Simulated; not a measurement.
# SiC: La on a Si site

Aim: put La on a Si site into a supercell of SiC, relax it, and see where its spin, its levels and any extra charge sit.

Program: an electronic-structure code. Level of theory: DFT PBE, scalar-relativistic, plane waves, PAW. These are calculated values, not measurements.

## (1) The starting structure

The structure is hexagonal, space group P6_3mc (No. 186). Conventional cell: a = 3.076 Å, b = 3.076 Å, c = 5.048 Å, α = 90.00°, β = 90.00°, γ = 120.00°. Si (site symmetry 3m) has 4 C at 1.87 to 1.94 Å as nearest neighbours. Around C (site symmetry 3m) lie 4 Si at 1.87 to 1.94 Å.

Coordinates:

```
Si C
1.0
    -4.61400    2.66389    5.04800
     4.61400   -2.66389    5.04800
     4.61400    7.99168   -5.04800
Si C
24 24
Direct
  0.83333 0.16667 0.00000
  0.33333 0.66667 0.00000
  0.16667 0.00000 0.16667
  0.66667 0.50000 0.16667
  0.50000 0.83333 0.33333
  0.00000 0.33333 0.33333
  0.83333 0.66667 0.50000
  0.33333 0.16667 0.50000
  0.16667 0.50000 0.66667
  0.66667 0.00000 0.66667
  0.50000 0.33333 0.83333
  0.00000 0.83333 0.83333
  0.41667 0.08333 0.00000
  0.91667 0.58333 0.00000
  0.75000 0.91667 0.16667
  0.25000 0.41667 0.16667
  0.08333 0.75000 0.33333
  0.58333 0.25000 0.33333
  0.41667 0.58333 0.50000
  0.91667 0.08333 0.50000
  0.75000 0.41667 0.66667
  0.25000 0.91667 0.66667
  0.08333 0.25000 0.83333
  0.58333 0.75000 0.83333
  0.02583 0.35917 0.00000
  0.52583 0.85917 0.00000
  0.35917 0.19250 0.16667
  0.85917 0.69250 0.16667
  0.69250 0.02583 0.33333
  0.19250 0.52583 0.33333
  0.02583 0.85917 0.50000
  0.52583 0.35917 0.50000
  0.35917 0.69250 0.66667
  0.85917 0.19250 0.66667
  0.69250 0.52583 0.83333
  0.19250 0.02583 0.83333
  0.60917 0.27583 0.00000
  0.10917 0.77583 0.00000
  0.94250 0.10917 0.16667
  0.44250 0.60917 0.16667
  0.27583 0.94250 0.33333
  0.77583 0.44250 0.33333
  0.60917 0.77583 0.50000
  0.10917 0.27583 0.50000
  0.94250 0.60917 0.66667
  0.44250 0.10917 0.66667
  0.27583 0.44250 0.83333
  0.77583 0.94250 0.83333
```

The runs take a perfect supercell of 48 atoms; the defect goes to fractional position (0.833, 0.167, 0.000).

## (2) The perfect supercell

Contents of input.yaml:

```yaml
crystal:
  lattice:
    - [-4.614, 2.663894, 5.048]
    - [4.614, -2.663894, 5.048]
    - [4.614, 7.991682, -5.048]
  atoms:
    - { symbol: Si, position: [0.833333, 0.166667, 0.0] }
    - { symbol: Si, position: [0.333333, 0.666667, 0.0] }
    - { symbol: Si, position: [0.166666, 0.0, 0.166667] }
    - { symbol: Si, position: [0.666666, 0.5, 0.166667] }
    - { symbol: Si, position: [0.5, 0.833334, 0.333333] }
    - { symbol: Si, position: [0.0, 0.333334, 0.333333] }
    - { symbol: Si, position: [0.833333, 0.666667, 0.5] }
    - { symbol: Si, position: [0.333333, 0.166667, 0.5] }
    - { symbol: Si, position: [0.166666, 0.5, 0.666667] }
    - { symbol: Si, position: [0.666666, 0.0, 0.666667] }
    - { symbol: Si, position: [0.5, 0.333334, 0.833333] }
    - { symbol: Si, position: [0.0, 0.833334, 0.833333] }
    - { symbol: Si, position: [0.416667, 0.083333, 0.0] }
    - { symbol: Si, position: [0.916667, 0.583333, 0.0] }
    - { symbol: Si, position: [0.75, 0.916666, 0.166667] }
    - { symbol: Si, position: [0.25, 0.416666, 0.166667] }
    - { symbol: Si, position: [0.083334, 0.75, 0.333333] }
    - { symbol: Si, position: [0.583334, 0.25, 0.333333] }
    - { symbol: Si, position: [0.416667, 0.583333, 0.5] }
    - { symbol: Si, position: [0.916667, 0.083333, 0.5] }
    - { symbol: Si, position: [0.75, 0.416666, 0.666667] }
    - { symbol: Si, position: [0.25, 0.916666, 0.666667] }
    - { symbol: Si, position: [0.083334, 0.25, 0.833333] }
    - { symbol: Si, position: [0.583334, 0.75, 0.833333] }
    - { symbol: C, position: [0.025833, 0.359167, 0.0] }
    - { symbol: C, position: [0.525833, 0.859167, 0.0] }
    - { symbol: C, position: [0.359166, 0.1925, 0.166667] }
    - { symbol: C, position: [0.859166, 0.6925, 0.166667] }
    - { symbol: C, position: [0.6925, 0.025834, 0.333333] }
    - { symbol: C, position: [0.1925, 0.525834, 0.333333] }
    - { symbol: C, position: [0.025833, 0.859167, 0.5] }
    - { symbol: C, position: [0.525833, 0.359167, 0.5] }
    - { symbol: C, position: [0.359166, 0.6925, 0.666667] }
    - { symbol: C, position: [0.859166, 0.1925, 0.666667] }
    - { symbol: C, position: [0.6925, 0.525834, 0.833333] }
    - { symbol: C, position: [0.1925, 0.025834, 0.833333] }
    - { symbol: C, position: [0.609167, 0.275833, 0.0] }
    - { symbol: C, position: [0.109167, 0.775833, 0.0] }
    - { symbol: C, position: [0.9425, 0.109166, 0.166667] }
    - { symbol: C, position: [0.4425, 0.609166, 0.166667] }
    - { symbol: C, position: [0.275834, 0.9425, 0.333333] }
    - { symbol: C, position: [0.775834, 0.4425, 0.333333] }
    - { symbol: C, position: [0.609167, 0.775833, 0.5] }
    - { symbol: C, position: [0.109167, 0.275833, 0.5] }
    - { symbol: C, position: [0.9425, 0.609166, 0.666667] }
    - { symbol: C, position: [0.4425, 0.109166, 0.666667] }
    - { symbol: C, position: [0.275834, 0.4425, 0.833333] }
    - { symbol: C, position: [0.775834, 0.9425, 0.833333] }
basis:
  ecutwfc: 420
  fft_grid_basis: typed
kpoints:
  mp_grid: { grid: [2, 2, 2] }
hamiltonian:
  xc: pbe
  pseudopotentials: { kind: paw }
scf:
  occupations: { method: gaussian, width: 0.05 }
output:
  forces: true
  stress: false
  eigenvalues: true
  bader: false
  write_density: true
  volumetric_format: npy
```

Launch:

```sh
> dft run input.yaml --threads 4 --pin off --max-ram 10240MiB --backend cpu --events-out ev --progress --plain --runs-dir out
```

The program printed, cut to the lines that bear on the results:

```text
Warning: the atoms were moved onto the symmetric positions of the space group found under crystal.symmetry.tolerance 1.0e-5 (fractional; no operation is sought that the atoms, as they stand in a round, miss by more than twice it, and no atom is moved by as much as it), and the run uses [...]
Warning: RAYON_NUM_THREADS=4 ignored (pool sized by the plan → 4); use --threads N
[...]
Pseudopotentials: kind: paw
Pseudopotential: Si, paw, valence charge 4, recommended cutoff 420 eV (normal), Si.paw
Pseudopotential: C, paw, valence charge 4, recommended cutoff 420 eV (normal), C.paw
Functional definition: PBE
[...]
Crystal: 48 atoms, lattice volume = 496.368 Å³
Basis set: ecut = 420 eV, 9659 PW (Γ), exchange–correlation on 100×100×144 points (8 copies of the dense FFT grid, shifted against one another)
[...]
SCF iter   1: F=—  HF=-21291.196444 eV  |F-HF|=—  |Δ(HF+E_count)|=         —  Δρ=2.39e-3  dr2=3.03e-2  ethr=1.77e-3  ⟨swp⟩=6.0  Hψ=3298  notcnv=0  defer=62
[...]
SCF iter   6: F=-21291.195313 eV  HF=-21291.195313 eV  |F-HF|=3.98e-9  |Δ(HF+E_count)|=   5.51e-7  Δρ=9.92e-7  dr2=3.80e-9  ethr=5.21e-11  ⟨swp⟩=8.4  Hψ=2389  notcnv=0
[...]
SCF converged after 6 iterations
Free energy (F): -21291.195313 eV
[...]
E sigma→0 (E₀):  -21291.195313 eV
Fermi energy:    10.945983 eV
[...]
--- Forces (eV/Å), atoms counted from 1 ---
  atom   1  Si     0.00062710    -0.00036206     0.75303377
  atom   2  Si     0.00062710    -0.00036206     0.75303377
  atom   3  Si     0.00062710    -0.00036206     0.75303377
  atom   4  Si     0.00062710    -0.00036206     0.75303377
  atom   5  Si     0.00062710    -0.00036206     0.75303377
  atom   6  Si     0.00062710    -0.00036206     0.75303377
  atom   7  Si     0.00062710    -0.00036206     0.75303377
  atom   8  Si     0.00062710    -0.00036206     0.75303377
[...]
--- Band table (eV; the first three rows and the last of 5) ---
[...]
```

It took 1.8 s on 4 threads of AMD EPYC 9R45 (Zen 5), shared host; peak memory 1.9 GiB.

## (3) Relaxing the defect cell


Contents of input.yaml:

```yaml
crystal:
  lattice:
    - [-4.614, 2.663894, 5.048]
    - [4.614, -2.663894, 5.048]
    - [4.614, 7.991682, -5.048]
  atoms:
    - { symbol: La, position: [0.8291804723, 0.1681933347, 0.0003497325], spin: 0.5 }
    - { symbol: Si, position: [0.333333, 0.666667, 0.0] }
    - { symbol: Si, position: [0.1662830129, -0.002368536, 0.1668402277] }
    - { symbol: Si, position: [0.6634374724, 0.5030126008, 0.1698946755] }
    - { symbol: Si, position: [0.5, 0.833334, 0.333333] }
    - { symbol: Si, position: [0.000380396, 0.3338662144, 0.3288542484] }
    - { symbol: Si, position: [0.833333, 0.666667, 0.5] }
    - { symbol: Si, position: [0.333333, 0.166667, 0.5] }
    - { symbol: Si, position: [0.166666, 0.5, 0.666667] }
    - { symbol: Si, position: [0.6607090905, -0.0027803115, 0.6660048222] }
    - { symbol: Si, position: [0.4983637686, 0.3318505306, 0.8310338725] }
    - { symbol: Si, position: [0.0051442211, 0.8329637594, 0.8404688722] }
    - { symbol: Si, position: [0.4115988334, 0.0802706928, 0.0021552165] }
    - { symbol: Si, position: [0.9154565645, 0.5832737469, 0.0021244333] }
    - { symbol: Si, position: [0.7529348524, 0.9104484755, 0.1622703272] }
    - { symbol: Si, position: [0.2492612059, 0.4243242829, 0.1676194069] }
    - { symbol: Si, position: [0.083334, 0.75, 0.333333] }
    - { symbol: Si, position: [0.583334, 0.25, 0.333333] }
    - { symbol: Si, position: [0.416667, 0.583333, 0.5] }
    - { symbol: Si, position: [0.916667, 0.083333, 0.5] }
    - { symbol: Si, position: [0.75, 0.416666, 0.666667] }
    - { symbol: Si, position: [0.25, 0.916666, 0.666667] }
    - { symbol: Si, position: [0.081496877, 0.252380749, 0.831322486] }
    - { symbol: Si, position: [0.5814241011, 0.7425035116, 0.8246320846] }
    - { symbol: C, position: [0.0255202637, 0.3614748739, -0.0071472909], spin: 0.5 }
    - { symbol: C, position: [0.5307951802, 0.85660559, 0.0051352086] }
    - { symbol: C, position: [0.359166, 0.1925, 0.166667] }
    - { symbol: C, position: [0.859166, 0.6925, 0.166667] }
    - { symbol: C, position: [0.6925, 0.025834, 0.333333] }
    - { symbol: C, position: [0.1925, 0.525834, 0.333333] }
    - { symbol: C, position: [0.025833, 0.859167, 0.5] }
    - { symbol: C, position: [0.525833, 0.359167, 0.5] }
    - { symbol: C, position: [0.359166, 0.6925, 0.666667] }
    - { symbol: C, position: [0.859166, 0.1925, 0.666667] }
    - { symbol: C, position: [0.6925, 0.525834, 0.833333] }
    - { symbol: C, position: [0.1925, 0.025834, 0.833333] }
    - { symbol: C, position: [0.5982922498, 0.2740746139, -0.0046647497], spin: 0.5 }
    - { symbol: C, position: [0.109167, 0.775833, 0.0] }
    - { symbol: C, position: [0.9426575698, 0.1045879052, 0.1741388191], spin: 0.5 }
    - { symbol: C, position: [0.4425, 0.609166, 0.166667] }
    - { symbol: C, position: [0.275834, 0.9425, 0.333333] }
    - { symbol: C, position: [0.775834, 0.4425, 0.333333] }
    - { symbol: C, position: [0.609167, 0.775833, 0.5] }
    - { symbol: C, position: [0.109167, 0.275833, 0.5] }
    - { symbol: C, position: [0.9425, 0.609166, 0.666667] }
    - { symbol: C, position: [0.4425, 0.109166, 0.666667] }
    - { symbol: C, position: [0.275834, 0.4425, 0.833333] }
    - { symbol: C, position: [0.7823628267, 0.9504717315, 0.8389895002], spin: 0.5 }
magnetization:
  spin_polarized: true
basis:
  ecutwfc: 420
  fft_grid_basis: typed
kpoints:
  mp_grid: { grid: [2, 2, 2] }
hamiltonian:
  xc: pbe
  pseudopotentials: { kind: paw }
scf:
  occupations: { method: gaussian, width: 0.05 }
output:
  forces: true
  stress: false
  eigenvalues: false
  bader: false
  write_density: false
  volumetric_format: npy
  populations: true
relax:
  adjacent_minimum: "off"
  max_steps: 25
  f_tol: 0.05
```

Launch:

```sh
> dft run input.yaml --threads 4 --pin off --max-ram 10240MiB --backend cpu --events-out ev --progress --plain --runs-dir out
```

The program printed:

```text
settings of this run that can trade accuracy for cost: output.eigenvalues: false. Do not mix this run's numbers with those of runs without the same settings; the input reference describes each key
Warning: RAYON_NUM_THREADS=4 ignored (pool sized by the plan → 4); use --threads N
La: projections on atomic orbitals take those of the free atom [Kr 4d10] 4f0 5s2 5p6 5d1 6s2, of charge +0.00 (hamiltonian.pseudopotentials.projection_atoms); the dataset's partial waves leave at most 1.9e-5 of an orbital's norm unspanned inside its sphere
Engine: dft, x86_64-unknown-linux-gnu
[... 1 set-up line as earlier in the session ...]
Pseudopotential: La, paw, valence charge 11, recommended cutoff 420 eV (normal), La.paw
[... 3 set-up lines as earlier in the session ...]
  parameter kappa = 0.804
  parameter beta = 0.06672455060314922
  exchange = pbe_x(kappa = kappa, mu = beta*pi^2/3)
  correlation = pbe_c(beta = beta)
Crystal: 48 atoms, lattice volume = 496.368 Å³
Basis set: ecut = 420 eV, 9659 PW (Γ), exchange–correlation on 100×100×144 points (8 copies of the dense FFT grid, shifted against one another)
Bands: 149, of which v1, the nominal top of the filled ones, is band 100 counted from 1 (99 counted from 0)
Symmetry: 1 space group operations
Space group: P1 (ITA 1), of the structure as read, at distance tolerance 7.9e-5 Å
Magnetic group: BNS 1.1 (UNI 1), of the structure as read, at distance tolerance 7.9e-5 Å
k-points: 8
Non-local potential: La, projectors of the file, l = 0: 3, l = 1: 2, l = 2: 2, l = 3: 3
Non-local potential: Si, projectors of the file, l = 0: 2, l = 1: 2, l = 2: 2
Non-local potential: C, projectors of the file, l = 0: 2, l = 1: 2, l = 2: 1
PAW form: soft (Blöchl's): semilocal exchange-correlation on the pseudo side does not see the compensation charge
PAW one-centre angular grid: La, 590 points (default); XC on 64 Gauss nodes
PAW one-centre angular grid: Si, 110 points (default); XC on 64 Gauss nodes
PAW one-centre angular grid: C, 110 points (default); XC on 64 Gauss nodes
Initial density: superposition of atomic densities (chi_scale 0.1, normalization cell, long waves kept (reshape's long-wave potential 0.24 eV rms))
Starting moments: Σ|m| = 2.5 μB on 5 of 48 sites
Initial wavefunctions: pseudopotential atomic-orbital guess
Functional: x = pbe(κ = 0.804, μ = 0.2195149727645171), c = pbe(β = 0.06672455060314922)
SCF iter   1: F=—  HF=-26905.700197 eV  |F-HF|=—  |Δ(HF+E_count)|=         —  Δρ=9.49e-2 (↑9.16e-2 ↓9.49e-2)  dr2=3.03e2  dr2_m=1.52e-1  M=1.000 μB ∫|m|=1.043 μB  β_m=0.30  ethr=3.10e-3  ⟨swp⟩=6.1  Hψ=10649  notcnv=0  defer=242
Mixer restart at iter 1: flushing history
preconditioner: auto → Kerker (q_TF=auto, 2.343 Å⁻¹)  [metal: Δε(μ)=0.010 eV  Ē_g=11.949 eV  σ=0.050 eV  W_gap=0.11  n_scr=102 (ndim 8)  ℏωp=23.4 eV  f_vac=0.000  D(μ)=11.71/eV (n_scr^D=78)]
spin=Collinear: Kerker preconditioning applied to the charge; magnetization (m = ρ↑ − ρ↓) channel mixes plain (no charge-response kernel on spin).
SCF iter   2: F=—  HF=-26885.272482 eV  |F-HF|=—  |Δ(HF+E_count)|=    2.04e1  Δρ=5.22e-2 (↑5.06e-2 ↓5.22e-2)  dr2=6.69e1  dr2_m=1.00e-1  M=1.000 μB ∫|m|=1.060 μB  β_m=0.34  ethr=3.10e-3  ⟨swp⟩=4.3  Hψ=4641  notcnv=0  defer=684
SCF iter   3: F=—  HF=-26889.628582 eV  |F-HF|=—  |Δ(HF+E_count)|=    4.36e0  Δρ=3.24e-2 (↑3.07e-2 ↓3.24e-2)  dr2=3.10e1  dr2_m=4.95e-2  M=1.000 μB ∫|m|=1.038 μB  β_m=0.56  ethr=3.10e-3  ⟨swp⟩=3.1  Hψ=4205  notcnv=0  defer=684
SCF iter   4: F=—  HF=-26892.851609 eV  |F-HF|=—  |Δ(HF+E_count)|=    3.22e0  Δρ=1.09e-2 (↑1.01e-2 ↓1.09e-2)  dr2=1.05e1  dr2_m=8.97e-3  M=0.799 μB ∫|m|=0.851 μB  β_m=0.76  ethr=3.10e-3  ⟨swp⟩=3.5  Hψ=4571  notcnv=0  defer=677
SCF iter   5: F=—  HF=-26890.982026 eV  |F-HF|=—  |Δ(HF+E_count)|=    1.87e0  Δρ=6.24e-3 (↑6.16e-3 ↓6.24e-3)  dr2=1.35e0  dr2_m=5.44e-3  M=0.889 μB ∫|m|=0.924 μB  β_m=0.88  ethr=3.10e-3  ⟨swp⟩=3.1  Hψ=3028  notcnv=0  defer=681
[... 114 lines left out ...]
    - { symbol: Si, position: [0.41953219690711696, 0.583379582771538, 0.4989471311250805] }
    - { symbol: Si, position: [0.9205429073558655, 0.08439098689804064, 0.5010699181587316] }
    - { symbol: Si, position: [0.7529420343430526, 0.41519835194922383, 0.6659871267489956] }
    - { symbol: Si, position: [0.2519077377652733, 0.9160812237109004, 0.6654132620942292] }
    - { symbol: Si, position: [0.0950213907776998, 0.2555844755642187, 0.8287393420075263] }
    - { symbol: Si, position: [0.5830883416324761, 0.7428472465051832, 0.8279595135654567] }
    - { symbol: C, position: [0.07083700764992215, 0.39421207498671984, -5.841251609156606e-6] }
    - { symbol: C, position: [0.5289679259274013, 0.864125304552541, 4.0448258638345336e-5] }
    - { symbol: C, position: [0.35402772784677444, 0.1900957480746627, 0.17196639377260975] }
    - { symbol: C, position: [0.8580669626948634, 0.6813850956460474, 0.16463798841604746] }
    - { symbol: C, position: [0.6906786053786568, 0.0242349498477476, 0.3366676240791866] }
    - { symbol: C, position: [0.18934392369489933, 0.5195301753397875, 0.3324099445481893] }
    - { symbol: C, position: [0.022734262978004016, 0.8541426346663856, 0.499057065862573] }
    - { symbol: C, position: [0.5236822965450423, 0.35510107635364196, 0.5009256832428476] }
    - { symbol: C, position: [0.35403596406791127, 0.6876049161126445, 0.6633541072475704] }
    - { symbol: C, position: [0.8569210572092978, 0.18713641965923047, 0.667626476486299] }
    - { symbol: C, position: [0.6933892358937274, 0.5167580733552093, 0.8353879242983143] }
    - { symbol: C, position: [0.18198329140402014, 0.018196364174127844, 0.828012393512059] }
    - { symbol: C, position: [0.5349963016714717, 0.2994148769843336, -4.465354788175946e-5] }
    - { symbol: C, position: [0.1107004832372031, 0.7848074684218802, -4.87183091117116e-5] }
    - { symbol: C, position: [0.9573857526478086, 0.09265358730477297, 0.19547685746361868] }
    - { symbol: C, position: [0.4449613641779963, 0.6230748488892798, 0.17282103115369649] }
    - { symbol: C, position: [0.27840475100363155, 0.9363376841695866, 0.3386498602503402] }
    - { symbol: C, position: [0.7736100351262897, 0.4356993903716067, 0.3312469385158603] }
    - { symbol: C, position: [0.6057428053628168, 0.7668777268195854, 0.49465323729556415] }
    - { symbol: C, position: [0.11109648444609208, 0.2721992379171608, 0.5053579031703346] }
    - { symbol: C, position: [0.9397290973803655, 0.5977241226226195, 0.6613457493584851] }
    - { symbol: C, position: [0.44234896164084575, 0.10446822609445607, 0.6687200259923077] }
    - { symbol: C, position: [0.27213999242538905, 0.4503057089711122, 0.8271073537873072] }
    - { symbol: C, position: [0.7618782811491716, 0.8973335445970569, 0.8045943255085297] }
--- Löwdin populations: 48 sites ---
  site symbol       q [e]    m [muB]
     0     La     10.6038     0.1421
     1     Si      2.9116    -0.0009
     2     Si      2.8935     0.0001
     3     Si      2.9047    -0.0056
     4     Si      2.9060     0.0056
     5     Si      2.9043    -0.0001
     6     Si      2.9174     0.0005
     7     Si      2.9173     0.0005
     8     Si      2.9059     0.0056
     9     Si      2.9041    -0.0001
    10     Si      2.9045    -0.0056
    11     Si      2.8934     0.0001
    12     Si      2.9022    -0.0045
    13     Si      2.9150    -0.0026
    14     Si      2.9093     0.0001
    15     Si      2.9039    -0.0075
    16     Si      2.9206     0.0000
    17     Si      2.9180    -0.0005
    18     Si      2.9156     0.0003
    19     Si      2.9156     0.0003
    20     Si      2.9208     0.0001
    21     Si      2.9181    -0.0005
    22     Si      2.9038    -0.0075
    23     Si      2.9094     0.0001
    24      C      4.8702     0.2550
    25      C      4.9752     0.0168
    26      C      5.0002     0.0113
    27      C      4.9807     0.0088
    28      C      5.0063     0.0060
    29      C      4.9890     0.0026
    30      C      4.9958     0.0010
    31      C      4.9958     0.0010
    32      C      5.0062     0.0060
    33      C      4.9889     0.0026
    34      C      4.9806     0.0088
    35      C      5.0001     0.0113
    36      C      4.8416     0.2838
    37      C      4.9887     0.0464
    38      C      4.9527     0.0345
    39      C      4.9927     0.0438
    40      C      5.0067     0.0066
    41      C      4.9888     0.0034
    42      C      5.0059     0.0064
    43      C      5.0058     0.0065
    44      C      5.0068     0.0066
    45      C      4.9889     0.0034
    46      C      4.9929     0.0439
    47      C      4.9530     0.0341
  spilling = 0.009887 (of n_electrons = 199.000000)
settings of this run that can trade accuracy for cost: output.eigenvalues: false. Do not mix this run's numbers with those of runs without the same settings; the input reference describes each key
```

It took 83 s on 4 threads of AMD EPYC 9R45 (Zen 5), shared host; peak memory 2.6 GiB.

```
step  energy from step 1 (eV)  largest force component (eV/Å)
   1                    0.000                          11.747
   2                   -5.837                           5.208
   3                   -8.198                           1.238
   4                   -8.551                           0.208
   5                   -8.538                           0.604
   6                   -8.572                           0.110
   7                   -8.564                           0.230
   8                   -8.575                           0.085
   9                   -8.578                           0.021
```

(Continued in part 2 of 3.)
